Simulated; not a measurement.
The system is InSnTe2.

```
CELL_PARAMETERS angstrom
2.23243 1.28889 7.22834
-2.23243 1.28889 7.22834
0.00000 -2.57779 7.22834
ATOMIC_POSITIONS crystal
Te 0.25088 0.25088 0.25088
Te 0.74912 0.74912 0.74912
Sn 0.50000 0.50000 0.50000
In 0.00000 0.00000 0.00000
```

The cell comes from a database or a generator and needn't be the stable form of this composition.

| Property | Result |
| --- | --- |
| Program | unnamed code |
| Task | single point |
| Functional | PBEsol |
| Potentials or basis | built-in PAW |
| Cutoff | 420 eV (not typed: the program's choice for these potentials) |
| k mesh | 7 × 7 × 7 |
| Occupations | fermi-dirac, width 0.05 eV |
| Spin | no spin polarisation |

On this cell: pressure -1.6 GPa; largest force 0.024 eV/Å; band gap on the k mesh none (metal or under the smearing width).

The same run follows on a disturbed copy (atoms moved at random, drawn with an rms of 0.05 Å):

```
Te Sn In
1.0
     2.23243    1.28889    7.22834
    -2.23243    1.28889    7.22834
     0.00000   -2.57779    7.22834
Te Sn In
2 1 1
Direct
  0.24094 0.25806 0.25842
  0.75166 0.75218 0.74573
  0.48705 0.50516 0.50593
  0.99894 0.99078 0.00992
```

What does the disturbed cell give?

The energy (extrapolated to zero smearing) moves by +2.1 meV/atom; pressure -1.5 GPa; largest force 0.146 eV/Å; band gap on the k mesh none (metal or under the smearing width).

Forces on the atoms (eV/Å):
```
Te   0.090  0.039 -0.108
Te  -0.075 -0.103  0.019
Sn   0.071  0.015  0.093
In  -0.086  0.049 -0.005
```

Stress tensor (GPa, compression positive):
```
-1.33  0.08  0.08
 0.08 -1.54  0.13
 0.08  0.13 -1.68
```

Caveats: the PAW data sets come from PBE, with cores solved anew for the run's functional, which leaves a small shift of forces and pressure.

Of two timed runs behind this (PBEsol single point; inputs of 4 atoms), the shorter needed 14 s of wall time and the longer 61 s, on one thread of Intel Xeon at 2.3 GHz. Launch command: `dft run input.yaml --threads 1 --pin off --max-ram 3584MiB --backend cpu --events-out ev --progress --plain --runs-dir out`. The hosts were shared, and the program was a development build.
